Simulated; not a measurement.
# GaP: the γ surface of a lattice plane, part 2 of 3

Aim: map the energy of GaP (R-3m, No. 166; 12 atoms in the cell) over two coordinates, and find its wells, ridges and stiffness.

DFT LDA, scalar-relativistic, plane waves, PAW. Earlier steps stand in the parts before.

## 10. Point (3/12, 10/12) of the map's two axes

input.yaml

```yaml
crystal:
  lattice:
    - [-1.8972662909, -3.2861616113, 0.0]
    - [1.8972662909, -3.2861616113, 0.0]
    - [1.1067386697, -3.5600084123, 18.9014731021]
  atoms:
    - { symbol: Ga, position: [0.9743428901, 0.9144763004, 0.1026284396] }
    - { symbol: Ga, position: [0.2243428901, -0.0299681441, 0.4359617729] }
    - { symbol: Ga, position: [0.4743428901, 0.0255874115, 0.7692951062] }
    - { symbol: Ga, position: [0.9423321099, 0.8077736996, 0.2306715604] }
    - { symbol: Ga, position: [0.1923321099, -0.1366707448, 0.5640048938] }
    - { symbol: Ga, position: [0.4423321099, -0.0811151893, 0.8973382271] }
    - { symbol: P, position: [0.8188287261, 0.3960957537, 0.7246850955] }
    - { symbol: P, position: [0.3188287261, 0.2849846426, 0.0580184288] }
    - { symbol: P, position: [0.5688287261, 0.3405401982, 0.3913517622] }
    - { symbol: P, position: [0.8478462739, 0.4928209129, 0.6086149045] }
    - { symbol: P, position: [0.0978462739, -0.4516235315, 0.9419482378] }
    - { symbol: P, position: [0.5978462739, 0.4372653574, 0.2752815712] }
basis:
  ecutwfc: 420
kpoints:
  mp_grid: { grid: [8, 8, 2] }
hamiltonian:
  xc: lda
  pseudopotentials: { kind: paw, paw: { folder: soft_1 } }
scf:
  occupations: { method: gaussian, width: 0.05 }
output:
  forces: true
  stress: true
  eigenvalues: true
  write_density: true
  write_potential: true
  elf: true
  volumetric_format: npy
```

Started as:

```bash
$ dft run input.yaml --threads 2 --pin off --max-ram 4096MiB --backend cpu --events-out ev --progress --plain --runs-dir out
```

Standard output:

```text
[... 36 lines left out ...]
SCF 1 converged in 9 iterations: F = -26600.704423 eV  dr2 = 9.20e-8
SCF converged after 9 iterations
Free energy (F): -26600.704423 eV
Harris-Foulkes:  -26600.704423 eV  (|F-HF|=1.07e-7)
Internal energy: -26600.704092 eV  (E = F + TS)
E sigma→0 (E₀):  -26600.704258 eV
Entropy (-TS):   -0.000331 eV (-0.028 meV/atom)
Fermi energy:    7.541790 eV
--- Per-component energies (eV) ---
  E_band       = -343.687621
  E_kinetic    = 1092.621711
  E_local      = -10192.271219  (includes V_loc(G=0)·N_el)
  E_nonlocal   = -349.699549
  E_hartree    = 6158.487346
  E_xc         = -816.179078
  E_vxc        = -711.981869  (∫ρ·V_xc dr)
  E_paw        = -14662.440162  (= ΣΔE_a)
  E_vpaw       = -2499.329444  (= ΣTr[D̂ρ^β])
  E_aug_tail   = -0.001267  (compensation charges beyond the density's cutoff)
  E_ewald      = -7842.296872
  E_core_change = 11.074998  (= ΣΔE_core)
  E_smearing   = -0.000331  (= −TS)
  E_closure    = -0.000000  (closes the sum)
  Σ components = -26600.704423   (vs F -26600.704423, Δ=0.00e0)
--- Forces (eV/Å), atoms counted from 1 ---
  atom   1  Ga    -0.25873735    -0.16249130    -0.02026870
  atom   2  Ga    -0.00945288    -0.00417300    -0.00883947
  atom   3  Ga    -0.14323622    -0.05254331    -0.05359846
  atom   4  Ga     0.14323622     0.05254331     0.05359846
  atom   5  Ga     0.00945288     0.00417300     0.00883947
  atom   6  Ga     0.25873735     0.16249130     0.02026870
  atom   7  P      0.01870447     0.00808358     0.01209996
  atom   8  P      1.09498612     0.42915800    -0.72626809
  atom   9  P      0.02471998     0.00835553     0.02140015
  atom  10  P     -0.02471998    -0.00835553    -0.02140015
  atom  11  P     -1.09498612    -0.42915800     0.72626809
  atom  12  P     -0.01870447    -0.00808358    -0.01209996
  max |Σ_I F_I| component: 1.60e-16 eV/Å
--- Stress (GPa, compression-positive) ---
       -0.444686      -0.161313       1.967639
       -0.161313       0.088931       0.562198
        1.967639       0.562198      -0.798631
  P = ⅓ Tr σ = -0.3848 GPa (-3.848 kbar)
--- Band table (eV; the first three rows and the last of 68) ---
  k-point 0: bands = ["-7.5113", "-7.4944", "-7.4938", "-7.3530", "-7.3522", "-7.3413", "-7.3398", "-7.3369", "-7.3357", "-7.3346", "-7.3330", "-7.3178", "-7.3176", "-7.3063", "-7.3029", "-7.2732", "-7.2729", "-7.2525", "-7.2518", "-7.2507", "-7.2503", "-7.1403", "-7.1263", "-7.1259", "-7.1213", "-7.1159", "-7.1093", "-7.1041", "-7.1011", "-7.0994", "-6.0084", "-5.8455", "-5.5678", "-3.9051", "-3.8987", "-3.2525", "0.0476", "1.3542", "1.6496", "4.5179", "4.7176", "5.6943", "5.6971", "5.7484", "5.7560", "6.0092", "6.3709", "6.5993", "7.2863", "7.2958", "7.3132", "7.4243", "7.5057", "7.5751", "8.6708", "8.6871", "9.0456", "9.0563", "10.0304", "10.0339", "10.2533", "10.8578", "11.0433", "11.1980", "11.2287", "11.3726"]
  k-point 1: bands = ["-7.5113", "-7.4945", "-7.4938", "-7.3530", "-7.3522", "-7.3409", "-7.3403", "-7.3370", "-7.3356", "-7.3341", "-7.3333", "-7.3177", "-7.3176", "-7.3064", "-7.3029", "-7.2732", "-7.2729", "-7.2525", "-7.2519", "-7.2507", "-7.2503", "-7.1407", "-7.1262", "-7.1259", "-7.1189", "-7.1174", "-7.1089", "-7.1049", "-7.1011", "-7.0994", "-5.9905", "-5.8811", "-5.5429", "-4.1074", "-3.4857", "-3.4829", "0.3612", "0.6020", "2.4153", "3.5463", "5.6940", "5.7014", "5.7472", "5.7491", "5.9216", "6.0327", "6.1050", "6.5492", "6.9990", "7.2381", "7.3052", "7.4339", "7.4425", "7.4483", "8.6629", "8.6873", "8.9931", "9.7117", "10.0007", "10.1036", "10.3224", "10.6092", "11.0145", "11.1868", "11.2094", "11.2445"]
  k-point 2: bands = ["-7.5067", "-7.4902", "-7.4893", "-7.3731", "-7.3622", "-7.3519", "-7.3505", "-7.3451", "-7.3399", "-7.3387", "-7.3278", "-7.3260", "-7.3179", "-7.3068", "-7.3041", "-7.2769", "-7.2677", "-7.2560", "-7.2556", "-7.2459", "-7.2456", "-7.1469", "-7.1270", "-7.1267", "-7.1197", "-7.1103", "-7.1082", "-7.1047", "-7.0826", "-7.0813", "-5.8341", "-5.6851", "-5.3884", "-3.7950", "-3.6366", "-3.0985", "0.1632", "1.2434", "1.8527", "4.0381", "4.5814", "4.6256", "4.9007", "4.9718", "5.4072", "5.4976", "5.8441", "6.1150", "6.2381", "6.4327", "6.7200", "6.9883", "7.1755", "7.3183", "9.3855", "9.5511", "9.5983", "9.9607", "10.1397", "10.3852", "10.5950", "10.6942", "11.3660", "11.4077", "11.5197", "11.6027"]
  k-point 67: bands = ["-7.4891", "-7.4847", "-7.4687", "-7.4602", "-7.4522", "-7.4148", "-7.4076", "-7.3863", "-7.3699", "-7.3507", "-7.3340", "-7.3316", "-7.3002", "-7.2810", "-7.2805", "-7.2784", "-7.2596", "-7.2596", "-7.2306", "-7.2080", "-7.2080", "-7.1684", "-7.1480", "-7.1390", "-7.1316", "-7.1120", "-7.1118", "-7.0319", "-7.0123", "-7.0099", "-4.4352", "-4.4081", "-3.9142", "-1.8886", "-1.8068", "-1.7620", "-0.0802", "0.0065", "0.1492", "0.4169", "1.3486", "1.3583", "2.9091", "3.1182", "3.7541", "4.2731", "4.4368", "4.7490", "5.0427", "5.1006", "5.5983", "5.7616", "6.1035", "6.8782", "8.0376", "8.7691", "8.8137", "8.9853", "9.1412", "9.6733", "10.1034", "10.2276", "10.3855", "11.2708", "11.5433", "11.9163"]
```

It took 20 s on 2 threads of Intel Xeon 6975P-C (Granite Rapids), shared host; peak memory 0.99 GiB.

Density in a lattice plane of the grid's cell (edges 3.79 and 19.27 Å, at 0.914 of the third edge), which holds Ga.

Ten even steps from ' ' (0.04 e/Å³) to '@' (38.24 e/Å³):
```
            
    ::**    
            
            
            
            
            
            
  ==        
            
  ::..      
            
            
            
            
            
            
@@          
            
            
```
Columns run along the first of these edges and rows up along the second, over one cell in 6 and 20 even steps from the bottom left corner. Atoms in the plane (fractional): Ga at (0.97, 0.10), Ga at (0.44, 0.90).

ELF in the same plane.

Ten even steps from ' ' (0.03) to '@' (0.64):
```
@@**----**@@
##++    --**
  ==****##--
  --==--==--
--==--..--==
......====..
....    ..  
--::--**##**
--  ::==::==
@@@@@@**  ..
==    ==----
++----==**##
    ..      
::......::==
::--====--..
--==....==--
****..  ****
  --##**++..
--==%%@@%%==
            
```
Columns run along the first of these edges and rows up along the second, over one cell in 6 and 20 even steps from the bottom left corner. Atoms in the plane (fractional): Ga at (0.97, 0.10), Ga at (0.44, 0.90).

Both are smooth fields of the valence electrons: close to the nuclei they are not physical.

Outside the cores ELF peaks at 0.93 on the P–Ga line, 0.9 Å from P; 0.89 on the P–P line, 1.0 Å from P; 0.69 between the atoms, 1.3 Å from Ga.

On the map this point reads 0.54 J/m².

## 11. Grid point (4/12, 9/12) of the map's two axes

input.yaml

```yaml
crystal:
  lattice:
    - [-1.8972662909, -3.2861616113, 0.0]
    - [1.8972662909, -3.2861616113, 0.0]
    - [0.7905276212, -3.5600084123, 18.9014731021]
  atoms:
    - { symbol: Ga, position: [0.9657905201, 0.9230286703, 0.1026284396] }
    - { symbol: Ga, position: [0.1880127424, 0.0063620037, 0.4359617729] }
    - { symbol: Ga, position: [0.4102349646, 0.089695337, 0.7692951062] }
    - { symbol: Ga, position: [0.9231094799, 0.8269963297, 0.2306715604] }
    - { symbol: Ga, position: [0.1453317021, -0.089670337, 0.5640048938] }
    - { symbol: Ga, position: [0.3675539243, -0.0063370037, 0.8973382271] }
    - { symbol: P, position: [0.7584383015, 0.4564861784, 0.7246850955] }
    - { symbol: P, position: [0.3139938571, 0.2898195117, 0.0580184288] }
    - { symbol: P, position: [0.5362160793, 0.373152845, 0.3913517622] }
    - { symbol: P, position: [0.7971283652, 0.5435388216, 0.6086149045] }
    - { symbol: P, position: [0.0193505874, -0.373127845, 0.9419482378] }
    - { symbol: P, position: [0.5749061429, 0.4602054883, 0.2752815712] }
basis:
  ecutwfc: 420
kpoints:
  mp_grid: { grid: [8, 8, 2] }
hamiltonian:
  xc: lda
  pseudopotentials: { kind: paw, paw: { folder: soft_1 } }
scf:
  occupations: { method: gaussian, width: 0.05 }
output:
  forces: true
  stress: true
  eigenvalues: true
```

Started as:

```bash
$ dft run input.yaml --threads 2 --pin off --max-ram 4096MiB --backend cpu --events-out ev --progress --plain --runs-dir out
```

Standard output, cut to the lines that bear on the results:

```text
[...]
SCF converged after 14 iterations
Free energy (F): -26600.346854 eV
[...]
E sigma→0 (E₀):  -26600.345413 eV
Entropy (-TS):   -0.002882 eV (-0.240 meV/atom)
Fermi energy:    7.438414 eV
[...]
--- Forces (eV/Å), atoms counted from 1 ---
  atom   1  Ga    -0.25668176    -0.21819753    -0.05887451
  atom   2  Ga    -0.00762714     0.00075219    -0.02649338
  atom   3  Ga    -0.15774283    -0.03066044    -0.08589226
[...]
  atom   5  Ga     0.00762714    -0.00075219     0.02649338
  atom   6  Ga     0.25668176     0.21819753     0.05887451
  atom   7  P      0.01480232     0.00084607     0.03579053
  atom   8  P      1.30106123     0.41961093    -0.72354226
[...]
--- Stress (GPa, compression-positive) ---
       -0.963773      -0.208232       2.375595
       -0.208232      -0.023667       0.270560
        2.375595       0.270560      -0.649858
  P = ⅓ Tr σ = -0.5458 GPa (-5.458 kbar)
--- Band table (eV; the first three rows and the last of 68) ---
[...]
```

It took 20 s on 2 threads of Intel Xeon 6975P-C (Granite Rapids), shared host; peak memory 1 GiB.

That is 1.00 J/m² from the zero.

(Continued in part 3 of 3.)
